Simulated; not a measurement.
**Mg6Pt: one candidate of a structure search**

Where does this trial cell of Mg6Pt go when cell and atoms are let free?

Computed with an electronic-structure code (DFT PBE, scalar-relativistic, plane waves, PAW, unless a step's input says otherwise).

### Step 1. Starting point

Symmetry: Pm-3m, No. 221, cubic system. The conventional cell has a = 4.783 Å, b = 4.783 Å, c = 4.783 Å, α = 90.00°, β = 90.00°, γ = 90.00°. Around Mg (site symmetry 4mm) lie 5 Mg at 1.91 to 2.03 Å. Pt (site symmetry m-3m) is surrounded by 24 Mg at 3.51 Å.

As a file:

```
CELL_PARAMETERS angstrom
4.78275 0.00000 0.00000
0.00000 4.78275 0.00000
0.00000 0.00000 4.78275
ATOMIC_POSITIONS crystal
Mg 0.80012 0.50000 0.50000
Mg 0.19988 0.50000 0.50000
Mg 0.50000 0.50000 0.80012
Mg 0.50000 0.50000 0.19988
Mg 0.50000 0.19988 0.50000
Mg 0.50000 0.80012 0.50000
Pt 0.00000 0.00000 0.00000
```

A structure generator made this guess: species swapped into a database cell of LaB6 (Pm-3m, No. 221), with Pt on the La sites and Mg on the B sites. Its size is a rough estimate.

### Step 2. A first look at the guess

Contents of input.yaml:

```yaml
crystal:
  lattice:
    - [4.78274776, 0.0, 0.0]
    - [0.0, 4.78274776, 0.0]
    - [0.0, 0.0, 4.78274776]
  atoms:
    - { symbol: Mg, position: [0.80012184, 0.5, 0.5] }
    - { symbol: Mg, position: [0.19987816, 0.5, 0.5] }
    - { symbol: Mg, position: [0.5, 0.5, 0.80012184] }
    - { symbol: Mg, position: [0.5, 0.5, 0.19987816] }
    - { symbol: Mg, position: [0.5, 0.19987816, 0.5] }
    - { symbol: Mg, position: [0.5, 0.80012184, 0.5] }
    - { symbol: Pt, position: [0.0, 0.0, 0.0] }
basis:
  ecutwfc: 420
kpoints:
  mp_grid: { grid: [4, 4, 4] }
hamiltonian:
  xc: pbe
scf:
  occupations: { method: gaussian, width: 0.1 }
  lower_state_search: "off"
output:
  forces: true
  stress: true
  eigenvalues: true
```

Command:

```bash
dft run input.yaml --threads 1 --pin off --max-ram 2048MiB --backend cpu --events-out ev --progress --plain --runs-dir out
```

Standard output (excerpt; [...] marks lines left out):

```text
Warning: RAYON_NUM_THREADS=1 ignored (pool sized by the plan → 1); use --threads N
[...]
Pseudopotentials: kind: paw
Pseudopotential: Mg, paw, valence charge 10, recommended cutoff 420 eV (normal), Mg.paw
Pseudopotential: Pt, paw, valence charge 18, recommended cutoff 420 eV (normal), Pt.paw
Functional definition: PBE
[...]
Crystal: 7 atoms, lattice volume = 109.404 Å³
Basis set: ecut = 420 eV, 2103 PW (Γ), exchange–correlation on 64×64×64 points (8 copies of the dense FFT grid, shifted against one another)
Bands: 47, of which v1, the nominal top of the filled ones, is band 39 counted from 1 (38 counted from 0)
Symmetry: 48 space group operations
Space group: Pm-3m (ITA 221), of the structure as read, at distance tolerance 4.8e-5 Å
[...]
Free energy (F): -24031.200200 eV
[...]
E sigma→0 (E₀):  -24031.191977 eV
Entropy (-TS):   -0.016446 eV (-2.349 meV/atom)
Fermi energy:    10.860045 eV
[...]
--- Forces (eV/Å), atoms counted from 1 ---
  atom   1  Mg     9.50335348    -0.00000000     0.00000000
  atom   2  Mg    -9.50335348     0.00000000     0.00000000
  atom   3  Mg     0.00000000    -0.00000000     9.50335348
  atom   4  Mg     0.00000000    -0.00000000    -9.50335348
  atom   5  Mg    -0.00000000    -9.50335348     0.00000000
  atom   6  Mg     0.00000000     9.50335348     0.00000000
  atom   7  Pt    -0.00000000     0.00000000     0.00000000
[...]
--- Stress (GPa, compression-positive) ---
       83.556835       0.000000       0.000000
        0.000000      83.556835       0.000000
        0.000000       0.000000      83.556835
  P = ⅓ Tr σ = 83.5568 GPa (835.568 kbar)
--- Band table (eV; the first three rows and the last of 10) ---
[...]
```

It took 2.6 s on 1 thread of Arm Neoverse V2, shared host; peak memory 0.34 GiB.

Read-out: pressure 83.6 GPa, largest force 9.50 eV/Å, gap on this mesh none (metal). A guess like this is first relaxed loosely on the coarse mesh.

[end of part 1 of 3]
